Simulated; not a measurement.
**Ir: a listed cell, distorted in several ways**

How do energy, forces, pressure and gap of Ir change under moves of single atoms, swapped elements, other functionals? Each case is one self-consistent run.

Computed with an electronic-structure code (DFT PBEsol, scalar-relativistic, plane waves, PAW, unless a step's input says otherwise).

1 further run of the same task is left out (it didn't finish).

### Step 1. Starting point

It takes space group P6_3/mmc (No. 194, hexagonal). The conventional cell has a = 2.751 Å, b = 2.751 Å, c = 4.462 Å, α = 90.00°, β = 90.00°, γ = 120.00°. Ir (site symmetry -6m2) is surrounded by 12 Ir at 2.74 to 2.75 Å.

Coordinates:

```
Ir
1.0
     2.75138    0.00000    0.00000
    -1.37569    2.38276    0.00000
     0.00000    0.00000    4.46229
Ir
2
Direct
  0.66667 0.33333 0.75000
  0.33333 0.66667 0.25000
```

The structure comes from the Materials Project (structure only).

### Step 2. Functional and cell changed: r2SCAN

Against the listed cell: strain xx, yy, zz, yz, xz, xy = +0.1, +0.1, +0.1, +0.0, +0.0, +0.0 %.

File input.yaml:

```yaml
crystal:
  lattice:
    - [2.7550922548, 0.0, 0.0]
    - [-1.3775461274, 2.3859798824, 0.0]
    - [0.0, 0.0, 4.4683140915]
  atoms:
    - { symbol: Ir, position: [0.66666667, 0.33333333, 0.75] }
    - { symbol: Ir, position: [0.33333333, 0.66666667, 0.25] }
basis:
  ecutwfc: 500
kpoints:
  mp_grid: { grid: [18, 18, 10] }
hamiltonian:
  xc: r2scan
scf:
  occupations: { method: gaussian, width: 0.1 }
output:
  forces: true
  stress: true
  eigenvalues: true
  populations: true
```

Run with:

```
> dft run input.yaml --threads 1 --pin off --max-ram 1331MiB --backend cpu --events-out ev --progress --plain --runs-dir out
```

What it wrote:

```text
Warning: RAYON_NUM_THREADS=1 ignored (pool sized by the plan → 1); use --threads N
Engine: dft, aarch64-unknown-linux-gnu
Pseudopotentials: kind: paw
Pseudopotential: Ir, paw, valence charge 17, recommended cutoff 500 eV (meta_gga), Ir.paw
Functional definition: r2SCAN
  parameter k0 = 0.174
  parameter k1 = 0.065
  parameter a1 = 4.9479
  exchange = r2scan_x(k0 = k0, k1 = k1, a1 = a1)
  correlation = r2scan_c
Crystal: 2 atoms, lattice volume = 29.373 Å³
Basis set: ecut = 500 eV, 713 PW (Γ), exchange–correlation on 96×96×144 points (64 copies of the dense FFT grid, shifted against one another)
Bands: 21, of which v1, the nominal top of the filled ones, is band 17 counted from 1 (16 counted from 0)
Symmetry: 24 space group operations
Space group: P63/mmc (ITA 194), of the structure as read, at distance tolerance 3.1e-5 Å
k-points: 222 of 3240
Non-local potential: Ir, projectors of the file, l = 0: 3, l = 1: 2, l = 2: 2, l = 3: 1
PAW form: soft (Blöchl's): semilocal exchange-correlation on the pseudo side does not see the compensation charge
PAW frozen core: Ir, regenerated for the run's functional (the file was generated under x = pbe(κ = 0.804, μ = 0.2195149727645171), c = pbe(β = 0.06672455060314922))
PAW one-centre angular grid: Ir, 590 points (default); XC on 160 Gauss nodes
Initial density: superposition of atomic densities (neutral atoms: chi_scale 0, normalization atom), corrected by the library's trained network
Initial wavefunctions: pseudopotential atomic-orbital guess
Functional: x = r2scan, c = r2scan; τ floored in thin density (d = 2e-4 eV/Å³)
SCF iter   1: F=—  HF=-23897.191621 eV  |F-HF|=—  |Δ(HF+E_count)|=         —  Δρ=1.05e-2  dr2=8.82e-3  dr2_τ=5.10e-2  ethr=1.77e-3  ⟨swp⟩=5.1  Hψ=18478  notcnv=0
preconditioner: auto → none  [metal: Δε(μ)=0.018 eV  Ē_g=8.066 eV  σ=0.100 eV  W_gap=0.10  n_scr=8 (ndim 8)  ℏωp=29.1 eV  f_vac=0.000  D(μ)=2.06/eV (n_scr^D=22)  sad-step TF]
SCF iter   2: F=—  HF=-23897.242908 eV  |F-HF|=—  |Δ(HF+E_count)|=   5.13e-2  Δρ=6.36e-3  dr2=3.74e-3  dr2_τ=5.75e-4  ethr=2.59e-5  ⟨swp⟩=2.0  Hψ=8957  notcnv=0  defer=10
SCF iter   3: F=—  HF=-23897.247663 eV  |F-HF|=—  |Δ(HF+E_count)|=   4.76e-3  Δρ=1.33e-3  dr2=5.12e-4  dr2_τ=7.73e-5  ethr=1.10e-5  ⟨swp⟩=2.1  Hψ=6967  notcnv=0  defer=10
SCF iter   4: F=—  HF=-23897.247645 eV  |F-HF|=—  |Δ(HF+E_count)|=   1.77e-5  Δρ=3.67e-4  dr2=2.47e-5  dr2_τ=4.06e-6  ethr=1.51e-6  ⟨swp⟩=2.0  Hψ=6602  notcnv=0  defer=10
SCF iter   5: F=—  HF=-23897.247741 eV  |F-HF|=—  |Δ(HF+E_count)|=   9.57e-5  Δρ=2.24e-4  dr2=1.22e-5  dr2_τ=1.03e-6  ethr=7.27e-8  ⟨swp⟩=2.0  Hψ=6624  notcnv=0  defer=10
SCF iter   6: F=—  HF=-23897.247767 eV  |F-HF|=—  |Δ(HF+E_count)|=   2.54e-5  Δρ=2.43e-5  dr2=1.34e-7  dr2_τ=7.29e-9  ethr=3.58e-8  ⟨swp⟩=2.0  Hψ=6746  notcnv=0  defer=10
SCF iter   7: F=-23897.247767 eV  HF=-23897.247767 eV  |F-HF|=1.16e-8  |Δ(HF+E_count)|=   3.19e-7  Δρ=6.93e-6  dr2=1.11e-8  dr2_τ=6.42e-10  ethr=2.94e-10  ⟨swp⟩=5.9  Hψ=19436  notcnv=0
SCF 1 converged in 7 iterations: F = -23897.247767 eV  dr2 = 1.11e-8
SCF converged after 7 iterations
Free energy (F): -23897.247767 eV
Harris-Foulkes:  -23897.247767 eV  (|F-HF|=1.16e-8)
Internal energy: -23897.237573 eV  (E = F + TS)
E sigma→0 (E₀):  -23897.242670 eV
Entropy (-TS):   -0.010194 eV (-5.097 meV/atom)
Fermi energy:    24.526407 eV
--- Per-component energies (eV) ---
  E_band       = -235.335333
  E_kinetic    = 1244.384524
  E_local      = -2219.545661  (includes V_loc(G=0)·N_el)
  E_nonlocal   = 147.759793
  E_hartree    = 847.636258
  E_xc         = -509.761167
  E_vxc        = -665.512706  (∫ρ·V_xc dr)
  E_paw        = -18499.178199  (= ΣΔE_a)
  E_vpaw       = -479.081041  (= ΣTr[D̂ρ^β])
  E_aug_tail   = -0.000018  (compensation charges beyond the density's cutoff)
  E_vtau       = 41.383742  (kinetic-family band-sum trace: ∫τ·v_τ [+ j·A + Jᵃ·Aᵃ] dr)
  E_ewald      = -4907.899316
  E_core_change = -0.633787  (= ΣΔE_core)
  E_smearing   = -0.010194  (= −TS)
  E_closure    = 0.000000  (closes the sum)
  Σ components = -23897.247767   (vs F -23897.247767, Δ=0.00e0)
--- Forces (eV/Å), atoms counted from 1 ---
  atom   1  Ir    -0.00000000    -0.00000000     0.00000000
  atom   2  Ir     0.00000000     0.00000000     0.00000000
  max |Σ_I F_I| component: 5.55e-17 eV/Å
--- Stress (GPa, compression-positive) ---
       -9.987777       0.000000      -0.000000
        0.000000      -9.987777       0.000000
       -0.000000       0.000000     -10.595692
  P = ⅓ Tr σ = -10.1904 GPa (-101.904 kbar)
--- Band table (eV; the first three rows and the last of 222) ---
  k-point 0: bands = ["-70.4190", "-70.3538", "-27.0546", "-26.3949", "-26.3949", "-26.2974", "-26.2849", "-26.2849", "13.2775", "16.3971", "20.6323", "20.7357", "20.7357", "21.3713", "21.3713", "22.1494", "22.1494", "23.8369", "24.7816", "24.7816", "31.6502"]
  k-point 1: bands = ["-70.4174", "-70.3554", "-27.0368", "-26.3922", "-26.3922", "-26.3167", "-26.2876", "-26.2876", "13.3919", "16.4036", "20.5798", "20.6811", "20.6811", "21.3129", "21.3129", "22.2912", "22.2912", "23.3926", "24.7780", "24.7780", "32.2638"]
  k-point 2: bands = ["-70.4128", "-70.3600", "-26.9849", "-26.3844", "-26.3844", "-26.3724", "-26.2955", "-26.2955", "13.7259", "16.4019", "20.4382", "20.5800", "20.5800", "21.1592", "21.1592", "22.3934", "22.6455", "22.6455", "24.7431", "24.7431", "33.7814"]
  k-point 221: bands = ["-70.3407", "-70.3407", "-26.8895", "-26.8895", "-26.7278", "-26.7278", "-26.4341", "-26.4341", "18.2647", "18.2647", "19.1678", "19.1678", "20.3961", "20.3961", "22.1368", "22.1368", "24.8264", "24.8264", "31.7550", "31.7550", "32.4643"]
--- Löwdin populations: 2 sites ---
  site symbol       q [e]
     0     Ir     16.8015
     1     Ir     16.8015
  spilling = 0.011677 (of n_electrons = 34.000000)
```

It took 21 s on 1 thread of an Arm CPU, shared host; peak memory 0.47 GiB.

Per atom:

```
atom  Löwdin electrons
 Ir1             16.80
 Ir2             16.80
```

The Löwdin counts miss 0.40 of the 34 electrons, which the atomic orbitals do not span, so they are no charges.

### Step 3. One element swapped, cell strained: Ir → Co, first probe

Against the listed cell: Co takes all sites of Ir, and lengths are scaled by 0.936 as a first guess of the size; strain xx, yy, zz, yz, xz, xy = -2.3, -2.3, +6.7, +0.0, +0.0, +0.0 %.

File input.yaml:

```yaml
crystal:
  lattice:
    - [2.5165928671, 0.0, 0.0]
    - [-1.2582964335, 2.1794333538, 0.0]
    - [0.0, 0.0, 4.4574783222]
  atoms:
    - { symbol: Co, position: [0.66666667, 0.33333333, 0.75], spin: 3.0 }
    - { symbol: Co, position: [0.33333333, 0.66666667, 0.25], spin: 3.0 }
basis:
  ecutwfc: 420
kpoints:
  mp_grid: { grid: [9, 9, 4] }
hamiltonian:
  xc: pbesol
scf:
  occupations: { method: gaussian, width: 0.1 }
  lower_state_search: "off"
output:
  forces: true
  stress: true
  eigenvalues: true
  populations: true
magnetization:
  spin_polarized: true
```

Run with:

```
> dft run input.yaml --threads 1 --pin off --max-ram 1331MiB --backend cpu --events-out ev --progress --plain --runs-dir out
```

What it wrote:

```text
[... 35 lines left out ...]
SCF 1 converged in 9 iterations: F = -10185.535083 eV  dr2 = 5.41e-9
SCF converged after 9 iterations
Magnetization: 3.2725 μB (18.6362 up, 15.3638 down)
Absolute magnetization: 3.6303 μB (∫|ρ↑−ρ↓|, with the PAW one-centre terms)
Spin contamination: 0.0661 ħ² per cell (⟨S²⟩ above its minimum at these occupations)
Per-site moments (μB) at R_I (Å): [(1.7188971233787094, 1.0380945576570024), (1.7188971233787098, 1.0380945576570024)]
Free energy (F): -10185.535083 eV
Harris-Foulkes:  -10185.535083 eV  (|F-HF|=1.17e-8)
Internal energy: -10185.519770 eV  (E = F + TS)
E sigma→0 (E₀):  -10185.527426 eV
Entropy (-TS):   -0.015313 eV (-7.656 meV/atom)
Fermi energy:    16.103808 eV
--- Per-component energies (eV) ---
  E_band       = -571.400972
  E_kinetic    = 900.720647
  E_local      = -6012.334474  (includes V_loc(G=0)·N_el)
  E_nonlocal   = 912.858683
  E_hartree    = 2502.825543
  E_xc         = -312.581597
  E_vxc        = -405.116368  (∫ρ·V_xc dr)
  E_paw        = -2964.950481  (= ΣΔE_a)
  E_vpaw       = -973.176476  (= ΣTr[D̂ρ^β])
  E_aug_tail   = 0.000122  (compensation charges beyond the density's cutoff)
  E_ewald      = -5212.435051
  E_core_change = 0.376838  (= ΣΔE_core)
  E_smearing   = -0.015313  (= −TS)
  E_closure    = 0.000000  (closes the sum)
  Σ components = -10185.535083   (vs F -10185.535083, Δ=0.00e0)
--- Forces (eV/Å), atoms counted from 1 ---
  atom   1  Co     0.00000000     0.00000000     0.00000000
  atom   2  Co    -0.00000000    -0.00000000     0.00000000
  max |Σ_I F_I| component: 9.25e-18 eV/Å
--- Stress (GPa, compression-positive) ---
      -21.481091       0.000000       0.000000
        0.000000     -21.481091       0.000000
        0.000000       0.000000     -36.748469
  P = ⅓ Tr σ = -26.5702 GPa (-265.702 kbar)
--- Band table (eV; the first three rows and the last of 72) ---
  k-point 0 ↑: bands = ["-79.6897", "-79.6676", "-43.2113", "-43.0483", "-42.9231", "-42.9231", "-42.9046", "-42.9046", "7.6151", "11.1666", "13.1696", "13.6368", "13.6368", "13.8184", "13.8184", "14.3349", "14.3349", "14.9919", "14.9919", "15.0337", "20.1105", "36.8703", "37.8926", "40.0060"]
  k-point 1 ↑: bands = ["-79.6863", "-79.6707", "-43.1876", "-43.0723", "-42.9204", "-42.9204", "-42.9073", "-42.9073", "8.1123", "10.8135", "13.0940", "13.6074", "13.6074", "13.7473", "13.7491", "13.7491", "14.4898", "14.4898", "14.9416", "14.9416", "22.6685", "32.7784", "37.9862", "39.4854"]
  k-point 2 ↑: bands = ["-79.6785", "-79.6785", "-43.1301", "-43.1301", "-42.9138", "-42.9138", "-42.9138", "-42.9138", "9.4521", "9.4521", "13.0375", "13.0375", "13.6353", "13.6353", "13.6353", "13.6353", "14.7613", "14.7613", "14.7613", "14.7613", "27.4020", "27.4020", "38.4662", "38.4662"]
  k-point 35 ↓: bands = ["-77.5738", "-77.5738", "-41.1073", "-41.1073", "-41.0866", "-41.0866", "-40.9824", "-40.9824", "13.8802", "13.8802", "13.9668", "13.9668", "14.4793", "14.4793", "15.7788", "15.7788", "16.9484", "16.9484", "22.0882", "22.0882", "23.4637", "23.4637", "25.2231", "25.2231"]
--- Löwdin populations: 2 sites ---
  site symbol       q [e]    m [muB]
     0     Co     16.7719     1.7077
     1     Co     16.7719     1.7077
  spilling = 0.013418 (of n_electrons = 34.000000)
```

It took 3.9 s on 1 thread of an Arm CPU, shared host; peak memory 0.28 GiB.

Site by site:

```
atom  moment in the atom's sphere (μB)  Löwdin electrons
 Co1                              1.72             16.77
 Co2                              1.72             16.77
```

The Löwdin counts miss 0.46 of the 34 electrons, which the atomic orbitals do not span, so they are no charges.

### Step 4. Substitution of an element, cell strained: Ir → Co

File input.yaml:

```yaml
crystal:
  lattice:
    - [2.5165928671, 0.0, 0.0]
    - [-1.2582964335, 2.1794333538, 0.0]
    - [0.0, 0.0, 4.4574783222]
  atoms:
    - { symbol: Co, position: [0.66666667, 0.33333333, 0.75], spin: 1.89 }
    - { symbol: Co, position: [0.33333333, 0.66666667, 0.25], spin: 1.89 }
basis:
  ecutwfc: 420
kpoints:
  mp_grid: { grid: [21, 21, 10] }
hamiltonian:
  xc: pbesol
scf:
  occupations: { method: gaussian, width: 0.1 }
output:
  forces: true
  stress: true
  eigenvalues: true
  populations: true
magnetization:
  spin_polarized: true
```

Run with:

```
> dft run input.yaml --threads 1 --pin off --max-ram 1331MiB --backend cpu --events-out ev --progress --plain --runs-dir out
```

What it wrote:

```text
Warning: RAYON_NUM_THREADS=1 ignored (pool sized by the plan → 1); use --threads N
Engine: dft, aarch64-unknown-linux-gnu
Pseudopotentials: kind: paw
Pseudopotential: Co, paw, valence charge 17, recommended cutoff 420 eV (normal), Co.paw
Functional definition: PBEsol
  exchange = pbesol_x
  correlation = pbesol_c
Crystal: 2 atoms, lattice volume = 24.448 Å³
Basis set: ecut = 420 eV, 513 PW (Γ), exchange–correlation on 36×36×60 points (8 copies of the dense FFT grid, shifted against one another)
Bands: 23, of which v1, the nominal top of the filled ones, is band 17 counted from 1 (16 counted from 0)
Symmetry: 24 space group operations
Space group: P63/mmc (ITA 194), of the structure as read, at distance tolerance 2.9e-5 Å
Magnetic group: BNS 194.263 (UNI 1493), of the structure as read, at distance tolerance 2.9e-5 Å
k-points: 288 of 4410
Non-local potential: Co, projectors of the file, l = 0: 3, l = 1: 2, l = 2: 3, l = 3: 1
PAW form: soft (Blöchl's): semilocal exchange-correlation on the pseudo side does not see the compensation charge
PAW frozen core: Co, regenerated for the run's functional, and the local potential with it (the file was generated under x = pbe(κ = 0.804, μ = 0.2195149727645171), c = pbe(β = 0.06672455060314922))
PAW one-centre angular grid: Co, 590 points (default); XC on 64 Gauss nodes
Initial density: superposition of atomic densities (chi_scale 0.1, normalization cell)
Starting moments: Σ|m| = 3.78 μB on 2 of 2 sites
Initial wavefunctions: pseudopotential atomic-orbital guess
Functional: x = pbesol(κ = 0.804, μ = 0.12345679012345678), c = pbesol(β = 0.046)
SCF iter   1: F=—  HF=-10185.224941 eV  |F-HF|=—  |Δ(HF+E_count)|=         —  Δρ=1.02e-1 (↑2.30e-2 ↓1.02e-1)  dr2=2.13e0  dr2_m=3.64e-1  M=3.730 μB ∫|m|=3.888 μB  β_m=0.30  ethr=3.10e-3  ⟨swp⟩=4.8  Hψ=48397  notcnv=0
Mixer restart at iter 1: flushing history
preconditioner: auto → none  [metal: Δε(μ)=0.004 eV  Ē_g=8.320 eV  σ=0.100 eV  W_gap=0.02  n_scr=4 (ndim 8)  ℏωp=31.9 eV  f_vac=0.000  D(μ)=2.29/eV (n_scr^D=34)  sad-step TF]
SCF iter   2: F=—  HF=-10184.528312 eV  |F-HF|=—  |Δ(HF+E_count)|=   6.97e-1  Δρ=4.33e-2 (↑1.96e-2 ↓4.33e-2)  dr2=1.41e-1  dr2_m=2.11e-1  M=3.686 μB ∫|m|=3.891 μB  β_m=0.38  ethr=3.10e-3  ⟨swp⟩=2.6  Hψ=24381  notcnv=0  defer=722
SCF iter   3: F=—  HF=-10185.012760 eV  |F-HF|=—  |Δ(HF+E_count)|=   4.84e-1  Δρ=1.63e-2 (↑1.63e-2 ↓1.20e-2)  dr2=6.42e-3  dr2_m=4.20e-2  M=3.597 μB ∫|m|=3.857 μB  β_m=0.53  ethr=4.14e-4  ⟨swp⟩=2.4  Hψ=17580  notcnv=0  defer=723
SCF iter   4: F=—  HF=-10185.446272 eV  |F-HF|=—  |Δ(HF+E_count)|=   4.34e-1  Δρ=1.14e-2 (↑1.14e-2 ↓5.98e-3)  dr2=4.43e-2  dr2_m=2.34e-3  M=3.543 μB ∫|m|=3.840 μB  β_m=0.77  ethr=1.89e-5  ⟨swp⟩=2.0  Hψ=25690  notcnv=0  defer=723
SCF iter   5: F=—  HF=-10185.546337 eV  |F-HF|=—  |Δ(HF+E_count)|=   1.00e-1  Δρ=6.91e-3 (↑6.91e-3 ↓1.66e-3)  dr2=8.27e-3  dr2_m=1.91e-3  M=3.477 μB ∫|m|=3.804 μB  β_m=0.65  ethr=1.89e-5  ⟨swp⟩=2.3  Hψ=27298  notcnv=0  defer=691
SCF iter   6: F=—  HF=-10185.546128 eV  |F-HF|=—  |Δ(HF+E_count)|=   2.09e-4  Δρ=1.71e-3 (↑1.71e-3 ↓9.75e-4)  dr2=5.99e-5  dr2_m=3.80e-4  M=3.485 μB ∫|m|=3.810 μB  β_m=0.83  ethr=1.89e-5  ⟨swp⟩=2.1  Hψ=22200  notcnv=0  defer=667
SCF iter   7: F=—  HF=-10185.546449 eV  |F-HF|=—  |Δ(HF+E_count)|=   3.21e-4  Δρ=3.81e-4 (↑1.60e-4 ↓3.81e-4)  dr2=1.07e-5  dr2_m=1.49e-5  M=3.479 μB ∫|m|=3.807 μB  β_m=0.79  ethr=1.76e-7  ⟨swp⟩=2.0  Hψ=23151  notcnv=0  defer=667
SCF iter   8: F=—  HF=-10185.546470 eV  |F-HF|=—  |Δ(HF+E_count)|=   2.08e-5  Δρ=5.24e-5 (↑3.25e-5 ↓5.24e-5)  dr2=9.76e-8  dr2_m=3.79e-7  M=3.477 μB ∫|m|=3.806 μB  β_m=0.89  ethr=3.13e-8  ⟨swp⟩=2.4  Hψ=20779  notcnv=0  defer=667
SCF iter   9: F=—  HF=-10185.546470 eV  |F-HF|=—  |Δ(HF+E_count)|=   8.13e-7  Δρ=4.12e-6 (↑1.19e-6 ↓4.12e-6)  dr2=2.76e-9  dr2_m=1.13e-9  M=3.477 μB ∫|m|=3.806 μB  β_m=0.95  ethr=2.87e-10  ⟨swp⟩=2.0  Hψ=23242  notcnv=0  defer=667
SCF iter  10: F=-10185.546470 eV  HF=-10185.546470 eV  |F-HF|=1.40e-10  |Δ(HF+E_count)|=   1.54e-9  Δρ=8.31e-7 (↑8.10e-7 ↓8.31e-7)  dr2=2.12e-10  dr2_m=4.54e-12  M=3.477 μB ∫|m|=3.806 μB  ethr=8.12e-12  ⟨swp⟩=4.6  Hψ=42947  notcnv=0
SCF 1 converged in 10 iterations: F = -10185.546470 eV  dr2 = 2.12e-10
SCF converged after 10 iterations
Magnetization: 3.4769 μB (18.7384 up, 15.2616 down)
Absolute magnetization: 3.8067 μB (∫|ρ↑−ρ↓|, with the PAW one-centre terms)
Spin contamination: 0.0633 ħ² per cell (⟨S²⟩ above its minimum at these occupations)
Per-site moments (μB) at R_I (Å): [(1.8152293016259045, 1.0380945576570024), (1.815229301625905, 1.0380945576570024)]
Free energy (F): -10185.546470 eV
Harris-Foulkes:  -10185.546470 eV  (|F-HF|=1.40e-10)
Internal energy: -10185.535034 eV  (E = F + TS)
E sigma→0 (E₀):  -10185.540752 eV
Entropy (-TS):   -0.011437 eV (-5.718 meV/atom)
Fermi energy:    16.072264 eV
--- Per-component energies (eV) ---
  E_band       = -572.226881
  E_kinetic    = 900.443345
  E_local      = -6010.968290  (includes V_loc(G=0)·N_el)
  E_nonlocal   = 912.647815
  E_hartree    = 2501.784148
  E_xc         = -312.607298
  E_vxc        = -405.149108  (∫ρ·V_xc dr)
  E_paw        = -2964.776664  (= ΣΔE_a)
  E_vpaw       = -972.767869  (= ΣTr[D̂ρ^β])
  E_aug_tail   = 0.000122  (compensation charges beyond the density's cutoff)
  E_ewald      = -5212.435051
  E_core_change = 0.376838  (= ΣΔE_core)
  E_smearing   = -0.011437  (= −TS)
  E_closure    = -0.000000  (closes the sum)
  Σ components = -10185.546470   (vs F -10185.546470, Δ=0.00e0)
--- Forces (eV/Å), atoms counted from 1 ---
  atom   1  Co     0.00000000     0.00000000     0.00000000
  atom   2  Co    -0.00000000    -0.00000000     0.00000000
  max |Σ_I F_I| component: 0.00e0 eV/Å
--- Stress (GPa, compression-positive) ---
      -19.888908      -0.000000       0.000000
        0.000000     -19.888908       0.000000
        0.000000       0.000000     -36.014697
  P = ⅓ Tr σ = -25.2642 GPa (-252.642 kbar)
--- Band table (eV; the first three rows and the last of 576) ---
  k-point 0 ↑: bands = ["-79.7680", "-79.7459", "-43.2734", "-43.1108", "-43.0062", "-43.0062", "-42.9878", "-42.9878", "7.5990", "11.1268", "13.1161", "13.5630", "13.5630", "13.7435", "13.7435", "14.2710", "14.2710", "14.9255", "14.9255", "15.0224", "20.0682", "36.8547", "37.8804"]
  k-point 1 ↑: bands = ["-79.7674", "-79.7464", "-43.2694", "-43.1148", "-43.0058", "-43.0058", "-42.9883", "-42.9883", "7.6798", "11.0830", "13.1025", "13.5556", "13.5556", "13.7312", "13.7312", "14.2993", "14.2993", "14.6977", "14.9181", "14.9181", "20.5845", "35.8197", "37.9005"]
  k-point 2 ↑: bands = ["-79.7657", "-79.7480", "-43.2579", "-43.1264", "-43.0045", "-43.0045", "-42.9896", "-42.9896", "7.9194", "10.9247", "13.0655", "13.5406", "13.5406", "13.6974", "13.6974", "14.0361", "14.3749", "14.3749", "14.8941", "14.8941", "21.8461", "33.8342", "37.9389"]
  k-point 287 ↓: bands = ["-77.5430", "-77.5430", "-41.0742", "-41.0742", "-41.0510", "-41.0510", "-40.9585", "-40.9585", "13.9052", "13.9052", "13.9869", "13.9869", "14.5091", "14.5091", "15.8089", "15.8089", "16.9748", "16.9748", "22.1100", "22.1100", "23.4881", "23.4881", "25.2417"]
--- Löwdin populations: 2 sites ---
  site symbol       q [e]    m [muB]
     0     Co     16.7693     1.8076
     1     Co     16.7693     1.8076
  spilling = 0.013572 (of n_electrons = 34.000000)
```

It took 30 s on 1 thread of an Arm CPU, shared host; peak memory 0.51 GiB.

By site:

```
atom  moment in the atom's sphere (μB)  Löwdin electrons
 Co1                              1.82             16.77
 Co2                              1.82             16.77
```

The Löwdin counts miss 0.46 of the 34 electrons, which the atomic orbitals do not span, so they are no charges.

(Part 1 of 2 ends here.)
